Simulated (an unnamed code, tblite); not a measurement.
# The cluster C₃B₂: which spin state is lowest, part 3 of 4

Is the singlet the ground state of the cluster C₃B₂? Other spin states are computed and compared level by level.

unnamed code, Gaussian basis; as each input shows. The steps go on from the part before.

## Step 31: Quintet, first pass, PBE0-D4/def2-SVP

Input file in.yaml:

```yaml
crystal:
  periodic: [false, false, false]
  atoms:
    - {symbol: B, position_ang: [0.377470, -1.164785, 0.119314]}
    - {symbol: B, position_ang: [1.185581, 0.217253, -0.246330]}
    - {symbol: C, position_ang: [0.252690, 1.391991, 0.126272]}
    - {symbol: C, position_ang: [-1.128054, -0.861341, -0.055133]}
    - {symbol: C, position_ang: [-0.687685, 0.416881, 0.055877]}
basis:
  gaussian: {orbitals: def2-SVP, initial_orbitals: start.molden}
magnetization: {spin_polarized: true, initial_magnetization: 4}
hamiltonian: {xc: pbe0, dispersion: d4}
output: {orbitals: {seedname: orbitals}}
```

The run is started by

```console
dft run in.yaml --threads 2 --pin off --events-out ev --progress --plain --max-ram 4352MiB
```

Log, cut to the lines that bear on the results:

```text
Functional definition: PBE0
  name "PBE0"
  cite "Adamo & Barone, J. Chem. Phys. 110, 6158 (1999) doi:10.1063/1.478522"
  cite "Perdew, Burke & Ernzerhof, Phys. Rev. Lett. 77, 3865 (1996) doi:10.1103/PhysRevLett.77.3865"
  parent pbe
[...]
724 factors; integrals over basis functions are off by at most 1.1e-3 eV
[...]
mean field -4443.14066260 eV, -163.2824076815 hartree, gradient 2.8e-5 eV, S^2 6.056295; 1 other end points of the search recorded, 0 dependent functions left out
reference -4443.14068215 eV, -163.2824083999 hartree; 16, 12 occupied and 54, 58 virtual orbitals, 724 factors
Total energy: -4443.23964371 eV, -163.2860451703 hartree
```

Wall time 1.9 s (2 threads of Arm Neoverse V1, shared host).

From the report: HOMO -6.25 eV, LUMO -4.58 eV (over both spins); ⟨S²⟩ 6.056 (pure: 6.00).

## Step 32: Quintet, GFN1-xTB

Tight binding, by tblite at 300 K electronic temperature and without a spin-polarisation term:

```python
tblite.interface.Calculator('GFN1-xTB', numbers, positions, charge=0, uhf=4).singlepoint()
```

Energy -236.8200 eV.

## Step 33: Quintet, GFN2-xTB

Tight binding, by tblite at 300 K electronic temperature and without a spin-polarisation term:

```python
tblite.interface.Calculator('GFN2-xTB', numbers, positions, charge=0, uhf=4).singlepoint()
```

Energy -228.3385 eV.

## Step 34: Quintet, PBE0-D4/def2-TZVP

Changes to in.yaml since step 31:

```diff
@@ -9,5 +9,6 @@
 basis:
-  gaussian: {orbitals: def2-SVP, initial_orbitals: start.molden}
+  gaussian: {orbitals: def2-TZVP, initial_orbitals: start.molden}
 magnetization: {spin_polarized: true, initial_magnetization: 4}
 hamiltonian: {xc: pbe0, dispersion: d4}
+scf: {omitted_lower_state_checks: [starts]}
 output: {orbitals: {seedname: orbitals}}
```

Same command.

Log, cut to the lines that bear on the results:

```text
Functional definition: PBE0
  name "PBE0"
  cite "Adamo & Barone, J. Chem. Phys. 110, 6158 (1999) doi:10.1063/1.478522"
  cite "Perdew, Burke & Ernzerhof, Phys. Rev. Lett. 77, 3865 (1996) doi:10.1103/PhysRevLett.77.3865"
  parent pbe
[...]
878 factors; their error is unknown
[...]
mean field -4447.84109530 eV, -163.4551453973 hartree, gradient 2.0e-5 eV, S^2 6.057369; 0 other end points of the search recorded, 0 dependent functions left out
reference -4447.84112362 eV, -163.4551464381 hartree; 16, 12 occupied and 139, 143 virtual orbitals, 878 factors
Total energy: -4447.94008519 eV, -163.4587832085 hartree
Checks for a lower state left out: starts
```

It took 3.2 s on 2 threads of Arm Neoverse V1, shared host.

Report: HOMO -6.26 eV, LUMO -4.66 eV (over both spins); ⟨S²⟩ 6.057 (pure: 6.00).

## Step 35: Quintet, PBE-D4/def2-TZVP

Changes to in.yaml since step 34:

```diff
@@ -11,3 +11,3 @@
 magnetization: {spin_polarized: true, initial_magnetization: 4}
-hamiltonian: {xc: pbe0, dispersion: d4}
+hamiltonian: {xc: pbe, dispersion: d4}
 scf: {omitted_lower_state_checks: [starts]}
```

Same command.

Log, cut to the lines that bear on the results:

```text
Functional definition: PBE
  name "PBE"
  cite "Perdew, Burke & Ernzerhof, Phys. Rev. Lett. 77, 3865 (1996) doi:10.1103/PhysRevLett.77.3865"
  parent pbe
[...]
878 factors; their error is unknown
[...]
mean field -4447.64782314 eV, -163.4480427765 hartree, gradient 1.5e-5 eV, S^2 6.025493; 0 other end points of the search recorded, 0 dependent functions left out
reference -4447.64786116 eV, -163.4480441735 hartree; 16, 12 occupied and 139, 143 virtual orbitals, 878 factors
Total energy: -4447.76807020 eV, -163.4524617745 hartree
Checks for a lower state left out: starts
```

Run time: 2.8 s. Hardware: 2 threads of Arm Neoverse V1, shared host.

Report: HOMO -5.16 eV, LUMO -5.77 eV (over both spins; with the spin held, an empty level of the minority spin lies below the top filled one); ⟨S²⟩ 6.025 (pure: 6.00).

## Step 36: Quintet, r2SCAN-D4/def2-TZVP

Changes to in.yaml since step 35:

```diff
@@ -11,3 +11,3 @@
 magnetization: {spin_polarized: true, initial_magnetization: 4}
-hamiltonian: {xc: pbe, dispersion: d4}
+hamiltonian: {xc: r2scan, dispersion: d4}
 scf: {omitted_lower_state_checks: [starts]}
```

The command is unchanged.

Log, cut to the lines that bear on the results:

```text
Functional definition: r2SCAN
  name "r2SCAN"
  cite "Furness, Kaplan, Ning, Perdew & Sun, J. Phys. Chem. Lett. 11, 8208 (2020) doi:10.1021/acs.jpclett.0c02405"
  cite "Furness, Kaplan, Ning, Perdew & Sun, J. Phys. Chem. Lett. 11, 9248 (2020) doi:10.1021/acs.jpclett.0c03077"
  parent r2scan
[...]
878 factors; their error is unknown
[...]
mean field -4451.22897161 eV, -163.5796475553 hartree, gradient 2.5e-5 eV, S^2 6.063457; 0 other end points of the search recorded, 0 dependent functions left out
reference -4451.22898623 eV, -163.5796480928 hartree; 16, 12 occupied and 139, 143 virtual orbitals, 878 factors
Total energy: -4451.25446586 eV, -163.5805844518 hartree
Checks for a lower state left out: starts
```

Run time: 5 s. Hardware: 2 threads of Arm Neoverse V1, shared host.

From the report: HOMO -5.45 eV, LUMO -5.23 eV (over both spins); ⟨S²⟩ 6.063 (pure: 6.00).

## Step 37: Quintet, r2SCANh-D4/def2-TZVP

Changes to in.yaml since step 36:

```diff
@@ -11,3 +11,3 @@
 magnetization: {spin_polarized: true, initial_magnetization: 4}
-hamiltonian: {xc: r2scan, dispersion: d4}
+hamiltonian: {xc: {name: r2SCANh}, dispersion: d4}
 scf: {omitted_lower_state_checks: [starts]}
```

The command is unchanged.

Log, cut to the lines that bear on the results:

```text
Functional definition: r2SCANh
  name "r2SCANh"
  cite "Bursch, Neugebauer, Ehlert & Grimme, J. Chem. Phys. 156, 134105 (2022) doi:10.1063/5.0086040"
  cite "Furness, Kaplan, Ning, Perdew & Sun, J. Phys. Chem. Lett. 11, 8208 (2020) doi:10.1021/acs.jpclett.0c02405"
  cite "Furness, Kaplan, Ning, Perdew & Sun, J. Phys. Chem. Lett. 11, 9248 (2020) doi:10.1021/acs.jpclett.0c03077"
  parent r2scan
[...]
878 factors; their error is unknown
[...]
mean field -4450.96840786 eV, -163.5700720143 hartree, gradient 2.5e-5 eV, S^2 6.076075; 0 other end points of the search recorded, 0 dependent functions left out
reference -4450.96842121 eV, -163.5700725048 hartree; 16, 12 occupied and 139, 143 virtual orbitals, 878 factors
Total energy: -4450.99578383 eV, -163.5710780625 hartree
Checks for a lower state left out: starts
```

It took 5.5 s on 2 threads of Arm Neoverse V1, shared host.

Report: HOMO -5.85 eV, LUMO -4.83 eV (over both spins); ⟨S²⟩ 6.076 (pure: 6.00).

## Step 38: Quintet, B97M-V/def2-TZVP

Changes to in.yaml since step 37:

```diff
@@ -11,3 +11,3 @@
 magnetization: {spin_polarized: true, initial_magnetization: 4}
-hamiltonian: {xc: {name: r2SCANh}, dispersion: d4}
+hamiltonian: {xc: {name: B97M-V}}
 scf: {omitted_lower_state_checks: [starts]}
```

Same command.

Log, cut to the lines that bear on the results:

```text
Functional definition: B97M-V
  name "B97M-V"
  cite "Mardirossian & Head-Gordon, J. Chem. Phys. 142, 074111 (2015) doi:10.1063/1.4907719"
  cite "Becke, J. Chem. Phys. 107, 8554 (1997) doi:10.1063/1.475007"
  cite "Vydrov & Van Voorhis, J. Chem. Phys. 133, 244103 (2010) doi:10.1063/1.3521275"
  # Of w^i u^j: cxij and so on, Table III.
[...]
  gx(w, u) = cx00 + cx01*u + cx02*u^2 + (cx10 + cx11*u)*w
[...]
      + integral(e_c_pw_mod_opposite_spin*gos(b97_w_opposite, b97_u_opposite)) + vv10(b, c)
[...]
878 factors; their error is unknown
[...]
mean field -4454.63289049 eV, -163.7047392668 hartree, gradient 1.0e-5 eV, S^2 6.036904; 0 other end points of the search recorded, 0 dependent functions left out
reference -4454.63294473 eV, -163.7047412601 hartree; 16, 12 occupied and 139, 143 virtual orbitals, 878 factors
Total energy: -4454.63294473 eV, -163.7047412601 hartree
Checks for a lower state left out: starts
```

Run time: 9.5 s. Hardware: 2 threads of Arm Neoverse V1, shared host.

Report: HOMO -5.26 eV, LUMO -5.46 eV (over both spins; with the spin held, an empty level of the minority spin lies below the top filled one); ⟨S²⟩ 6.037 (pure: 6.00).

## Step 39: Quintet, LDA/def2-TZVP

Changes to in.yaml since step 38:

```diff
@@ -11,3 +11,3 @@
 magnetization: {spin_polarized: true, initial_magnetization: 4}
-hamiltonian: {xc: {name: B97M-V}}
+hamiltonian: {xc: lda}
 scf: {omitted_lower_state_checks: [starts]}
```

The command is unchanged.

Log, cut to the lines that bear on the results:

```text
Functional definition: SPW92
  name "SPW92"
  cite "Dirac, Proc. Camb. Phil. Soc. 26, 376 (1930) doi:10.1017/S0305004100016108"
  cite "Slater, Phys. Rev. 81, 385 (1951) doi:10.1103/PhysRev.81.385"
  cite "Perdew & Wang, Phys. Rev. B 45, 13244 (1992) doi:10.1103/PhysRevB.45.13244"
[...]
878 factors; their error is unknown
[...]
mean field -4409.66872648 eV, -162.0523367174 hartree, gradient 9.6e-6 eV, S^2 6.013700; 0 other end points of the search recorded, 0 dependent functions left out
reference -4409.66875889 eV, -162.0523379082 hartree; 16, 12 occupied and 139, 143 virtual orbitals, 878 factors
Total energy: -4409.66875889 eV, -162.0523379082 hartree
Checks for a lower state left out: starts
```

Run time: 1.6 s. Hardware: 2 threads of Arm Neoverse V1, shared host.

HOMO -5.23 eV, LUMO -6.19 eV (over both spins; with the spin held, an empty level of the minority spin lies below the top filled one); ⟨S²⟩ 6.014 (pure: 6.00).

## Step 40: Quintet, ωB97X-V/def2-TZVP

Changes to in.yaml since step 39:

```diff
@@ -11,3 +11,3 @@
 magnetization: {spin_polarized: true, initial_magnetization: 4}
-hamiltonian: {xc: lda}
+hamiltonian: {xc: {name: wB97X-V}}
 scf: {omitted_lower_state_checks: [starts]}
```

Launched as before.

Log, cut to the lines that bear on the results:

```text
Functional definition: wB97X-V
  name "wB97X-V"
  cite "Mardirossian & Head-Gordon, Phys. Chem. Chem. Phys. 16, 9904 (2014) doi:10.1039/C3CP54374A"
  cite "Becke, J. Chem. Phys. 107, 8554 (1997) doi:10.1063/1.475007"
  cite "Vydrov & Van Voorhis, J. Chem. Phys. 133, 244103 (2010) doi:10.1063/1.3521275"
[...]
      + integral(e_c_pw_opposite_spin*poly(b97_u_opposite, cos0, cos1)) + vv10(b, c)
[...]
878 factors; their error is unknown
209 factors; integrals over basis functions are off by at most 8.2e-6 eV
[...]
mean field -4451.74385848 eV, -163.5985692988 hartree, gradient 1.7e-5 eV, S^2 6.066026; 0 other end points of the search recorded, 0 dependent functions left out
reference -4451.74385851 eV, -163.5985692999 hartree; 16, 12 occupied and 139, 143 virtual orbitals, 878 factors
Total energy: -4451.74385851 eV, -163.5985692999 hartree
Checks for a lower state left out: starts
```

It took 9.5 s on 2 threads of Arm Neoverse V1, shared host.

HOMO -8.34 eV, LUMO -2.85 eV (over both spins); ⟨S²⟩ 6.066 (pure: 6.00).

## Step 41: Quintet, BLYP-D4/def2-TZVP

Changes to in.yaml since step 40:

```diff
@@ -11,3 +11,3 @@
 magnetization: {spin_polarized: true, initial_magnetization: 4}
-hamiltonian: {xc: {name: wB97X-V}}
+hamiltonian: {xc: {name: BLYP}, dispersion: d4}
 scf: {omitted_lower_state_checks: [starts]}
```

The command is unchanged.

Log, cut to the lines that bear on the results:

```text
Functional definition: BLYP
  name "BLYP"
  cite "Becke, Phys. Rev. A 38, 3098 (1988) doi:10.1103/PhysRevA.38.3098"
  cite "Lee, Yang & Parr, Phys. Rev. B 37, 785 (1988) doi:10.1103/PhysRevB.37.785"
[...]
878 factors; their error is unknown
[...]
mean field -4452.13150067 eV, -163.6128148866 hartree, gradient 1.8e-5 eV, S^2 6.021039; 0 other end points of the search recorded, 0 dependent functions left out
reference -4452.13179682 eV, -163.6128257698 hartree; 16, 12 occupied and 139, 143 virtual orbitals, 878 factors
Total energy: -4452.40925834 eV, -163.6230222925 hartree
Checks for a lower state left out: starts
```

Run time: 2.6 s. Hardware: 2 threads of Arm Neoverse V1, shared host.

HOMO -4.96 eV, LUMO -5.81 eV (over both spins; with the spin held, an empty level of the minority spin lies below the top filled one); ⟨S²⟩ 6.021 (pure: 6.00).

## Step 42: Quintet, PBE-QIDH/def2-TZVP

Changes to in.yaml since step 41:

```diff
@@ -11,4 +11,3 @@
 magnetization: {spin_polarized: true, initial_magnetization: 4}
-hamiltonian: {xc: {name: BLYP}, dispersion: d4}
+hamiltonian: {xc: {name: PBE-QIDH}}
 scf: {omitted_lower_state_checks: [starts]}
-output: {orbitals: {seedname: orbitals}}
```

Same command.

Log, cut to the lines that bear on the results:

```text
Functional definition: PBE-QIDH
  name "PBE-QIDH"
  cite "Brémond, Sancho-García, Pérez-Jiménez & Adamo, J. Chem. Phys. 141, 031101 (2014) doi:10.1063/1.4890314"
  cite "Perdew, Burke & Ernzerhof, Phys. Rev. Lett. 77, 3865 (1996) doi:10.1103/PhysRevLett.77.3865"
[...]
984 factors; integrals over basis functions are off by at most 8.2e-4 eV
[...]
mean field -4440.96204234 eV, -163.2023448637 hartree, gradient 1.9e-6 eV, S^2 6.181383; 0 other end points of the search recorded, 0 dependent functions left out
5 core orbitals not correlated: weight in the atoms' cores, before any rotation towards them, 1.000 or more for the frozen orbitals, at most 0.000 for the correlated occupied ones
reference -4440.96205391 eV, -163.2023452890 hartree; 11, 7 occupied and 139, 143 virtual orbitals, 984 factors
second order -16.53598421 eV of doubles, -0.00000000 eV of singles
Total energy: -4446.47404865 eV, -163.4049073594 hartree
Checks for a lower state left out: starts
```

It took 4.8 s on 2 threads of Arm Neoverse V1, shared host.

From the report: ⟨S²⟩ 6.181 (pure: 6.00). Doubts: spin contamination.

## Step 43: Quintet, B2PLYP/def2-TZVP

Changes to in.yaml since step 42:

```diff
@@ -11,3 +11,3 @@
 magnetization: {spin_polarized: true, initial_magnetization: 4}
-hamiltonian: {xc: {name: PBE-QIDH}}
+hamiltonian: {xc: {name: B2PLYP}}
 scf: {omitted_lower_state_checks: [starts]}
```

Same command.

Log, cut to the lines that bear on the results:

```text
Functional definition: B2PLYP
  name "B2PLYP"
  cite "Grimme, J. Chem. Phys. 124, 034108 (2006) doi:10.1063/1.2148954"
  cite "Becke, Phys. Rev. A 38, 3098 (1988) doi:10.1103/PhysRevA.38.3098"
  cite "Lee, Yang & Parr, Phys. Rev. B 37, 785 (1988) doi:10.1103/PhysRevB.37.785"
[...]
984 factors; integrals over basis functions are off by at most 8.2e-4 eV
[...]
mean field -4444.24318627 eV, -163.3229246792 hartree, gradient 2.1e-6 eV, S^2 6.117248; 0 other end points of the search recorded, 0 dependent functions left out
5 core orbitals not correlated: weight in the atoms' cores, before any rotation towards them, 1.000 or more for the frozen orbitals, at most 0.000 for the correlated occupied ones
reference -4444.24332449 eV, -163.3229297587 hartree; 11, 7 occupied and 139, 143 virtual orbitals, 984 factors
second order -18.52535761 eV of doubles, -0.00000000 eV of singles
Total energy: -4449.24517104 eV, -163.5067442292 hartree
Checks for a lower state left out: starts
```

Run time: 4.3 s. Hardware: 2 threads of Arm Neoverse V1, shared host.

Report: ⟨S²⟩ 6.117 (pure: 6.00).

## Step 44: Quintet, r2SCAN0-D4/def2-TZVP

Changes to in.yaml since step 43:

```diff
@@ -11,3 +11,4 @@
 magnetization: {spin_polarized: true, initial_magnetization: 4}
-hamiltonian: {xc: {name: B2PLYP}}
+hamiltonian: {xc: {name: r2SCAN0}, dispersion: d4}
 scf: {omitted_lower_state_checks: [starts]}
+output: {orbitals: {seedname: orbitals}}
```

Launched as before.

Log, cut to the lines that bear on the results:

```text
Functional definition: r2SCAN0
  name "r2SCAN0"
  cite "Bursch, Neugebauer, Ehlert & Grimme, J. Chem. Phys. 156, 134105 (2022) doi:10.1063/5.0086040"
  cite "Furness, Kaplan, Ning, Perdew & Sun, J. Phys. Chem. Lett. 11, 8208 (2020) doi:10.1021/acs.jpclett.0c02405"
  cite "Furness, Kaplan, Ning, Perdew & Sun, J. Phys. Chem. Lett. 11, 9248 (2020) doi:10.1021/acs.jpclett.0c03077"
  parent r2scan
[...]
878 factors; their error is unknown
[...]
mean field -4450.60922011 eV, -163.5568721079 hartree, gradient 1.8e-5 eV, S^2 6.097736; 0 other end points of the search recorded, 0 dependent functions left out
reference -4450.60923155 eV, -163.5568725281 hartree; 16, 12 occupied and 139, 143 virtual orbitals, 878 factors
Total energy: -4450.63979154 eV, -163.5579955870 hartree
Checks for a lower state left out: starts
```

Wall time 6 s (2 threads of Arm Neoverse V1, shared host).

From the report: HOMO -6.47 eV, LUMO -4.23 eV (over both spins); ⟨S²⟩ 6.098 (pure: 6.00).

## Step 45: Quintet, CAM-B3LYP-D4/def2-TZVP

Changes to in.yaml since step 44:

```diff
@@ -11,3 +11,3 @@
 magnetization: {spin_polarized: true, initial_magnetization: 4}
-hamiltonian: {xc: {name: r2SCAN0}, dispersion: d4}
+hamiltonian: {xc: {name: CAM-B3LYP}, dispersion: d4}
 scf: {omitted_lower_state_checks: [starts]}
```

Launched as before.

Log, cut to the lines that bear on the results:

```text
Functional definition: CAM-B3LYP
  name "CAM-B3LYP"
  cite "Yanai, Tew & Handy, Chem. Phys. Lett. 393, 51 (2004) doi:10.1016/j.cplett.2004.06.011"
  cite "Iikura, Tsuneda, Yanai & Hirao, J. Chem. Phys. 115, 3540 (2001) doi:10.1063/1.1383587"
  cite "Becke, Phys. Rev. A 38, 3098 (1988) doi:10.1103/PhysRevA.38.3098"
  cite "Lee, Yang & Parr, Phys. Rev. B 37, 785 (1988) doi:10.1103/PhysRevB.37.785"
[...]
878 factors; their error is unknown
219 factors; integrals over basis functions are off by at most 1.2e-5 eV
[...]
mean field -4450.33017697 eV, -163.5466174616 hartree, gradient 2.3e-5 eV, S^2 6.064983; 0 other end points of the search recorded, 0 dependent functions left out
reference -4450.33028324 eV, -163.5466213667 hartree; 16, 12 occupied and 139, 143 virtual orbitals, 878 factors
Total energy: -4450.42999304 eV, -163.5502856344 hartree
Checks for a lower state left out: starts
```

It took 3.9 s on 2 threads of Arm Neoverse V1, shared host.

From the report: HOMO -7.46 eV, LUMO -3.77 eV (over both spins); ⟨S²⟩ 6.065 (pure: 6.00).

## Step 46: Quintet, HSE06-D4/def2-TZVP

Changes to in.yaml since step 45:

```diff
@@ -11,3 +11,3 @@
 magnetization: {spin_polarized: true, initial_magnetization: 4}
-hamiltonian: {xc: {name: CAM-B3LYP}, dispersion: d4}
+hamiltonian: {xc: hse06, dispersion: d4}
 scf: {omitted_lower_state_checks: [starts]}
```

Launched as before.

Log, cut to the lines that bear on the results:

```text
Functional definition: HSE06
  name "HSE06"
  cite "Heyd, Scuseria & Ernzerhof, J. Chem. Phys. 118, 8207 (2003) doi:10.1063/1.1564060"
  cite "Krukau, Vydrov, Izmaylov & Scuseria, J. Chem. Phys. 125, 224106 (2006) doi:10.1063/1.2404663"
  cite "Heyd & Scuseria, J. Chem. Phys. 120, 7274 (2004) doi:10.1063/1.1668634"
  cite "Ernzerhof & Perdew, J. Chem. Phys. 109, 3313 (1998) doi:10.1063/1.476928"
[...]
878 factors; their error is unknown
67 factors; integrals over basis functions are off by at most 6.7e-7 eV
[...]
mean field -4447.58740587 eV, -163.4458224825 hartree, gradient 1.6e-5 eV, S^2 6.055735; 0 other end points of the search recorded, 0 dependent functions left out
reference -4447.58744360 eV, -163.4458238694 hartree; 16, 12 occupied and 139, 143 virtual orbitals, 878 factors
Total energy: -4447.67925066 eV, -163.4491977164 hartree
Checks for a lower state left out: starts
```

Run time: 3.3 s. Hardware: 2 threads of Arm Neoverse V1, shared host.

HOMO -5.86 eV, LUMO -5.05 eV (over both spins); ⟨S²⟩ 6.056 (pure: 6.00).

## Step 47: Quintet, ωB97M-V/def2-TZVP

Changes to in.yaml since step 46:

```diff
@@ -11,3 +11,3 @@
 magnetization: {spin_polarized: true, initial_magnetization: 4}
-hamiltonian: {xc: hse06, dispersion: d4}
+hamiltonian: {xc: {name: wB97M-V}}
 scf: {omitted_lower_state_checks: [starts]}
```

Launched as before.

Log, cut to the lines that bear on the results:

```text
Functional definition: wB97M-V
  name "wB97M-V"
  cite "Mardirossian & Head-Gordon, J. Chem. Phys. 144, 214110 (2016) doi:10.1063/1.4952647"
  cite "Becke, J. Chem. Phys. 107, 8554 (1997) doi:10.1063/1.475007"
  cite "Vydrov & Van Voorhis, J. Chem. Phys. 133, 244103 (2010) doi:10.1063/1.3521275"
  # Of w^i u^j: cxij and so on, Table III.
[...]
  gx(w, u) = 1 - cx + cx01*u + cx10*w
[...]
878 factors; their error is unknown
209 factors; integrals over basis functions are off by at most 8.2e-6 eV
[...]
mean field -4451.66618311 eV, -163.5957147814 hartree, gradient 1.1e-5 eV, S^2 6.050065; 0 other end points of the search recorded, 0 dependent functions left out
reference -4451.66622272 eV, -163.5957162371 hartree; 16, 12 occupied and 139, 143 virtual orbitals, 878 factors
Total energy: -4451.66622272 eV, -163.5957162371 hartree
Checks for a lower state left out: starts
```

Run time: 9.5 s. Hardware: 2 threads of Arm Neoverse V1, shared host.

From the report: HOMO -8.08 eV, LUMO -2.94 eV (over both spins); ⟨S²⟩ 6.050 (pure: 6.00).

## Step 48: Quintet, B3LYP-D4/def2-TZVP

Changes to in.yaml since step 47:

```diff
@@ -11,3 +11,3 @@
 magnetization: {spin_polarized: true, initial_magnetization: 4}
-hamiltonian: {xc: {name: wB97M-V}}
+hamiltonian: {xc: {name: B3LYP}, dispersion: d4}
 scf: {omitted_lower_state_checks: [starts]}
```

The command is unchanged.

Log, cut to the lines that bear on the results:

```text
Functional definition: B3LYP
  name "B3LYP"
  cite "Stephens, Devlin, Chabalowski & Frisch, J. Phys. Chem. 98, 11623 (1994) doi:10.1021/j100096a001"
  cite "Becke, Phys. Rev. A 38, 3098 (1988) doi:10.1103/PhysRevA.38.3098"
  cite "Lee, Yang & Parr, Phys. Rev. B 37, 785 (1988) doi:10.1103/PhysRevB.37.785"
  cite "Vosko, Wilk & Nusair, Can. J. Phys. 58, 1200 (1980) doi:10.1139/p80-159"
[...]
878 factors; their error is unknown
[...]
mean field -4453.51257118 eV, -163.6635682916 hartree, gradient 1.5e-5 eV, S^2 6.041477; 0 other end points of the search recorded, 0 dependent functions left out
reference -4453.51279046 eV, -163.6635763499 hartree; 16, 12 occupied and 139, 143 virtual orbitals, 878 factors
Total energy: -4453.71157393 eV, -163.6708815078 hartree
Checks for a lower state left out: starts
```

Run time: 3 s. Hardware: 2 threads of Arm Neoverse V1, shared host.

HOMO -6.00 eV, LUMO -5.13 eV (over both spins); ⟨S²⟩ 6.041 (pure: 6.00).

(Continued in part 4 of 4.)
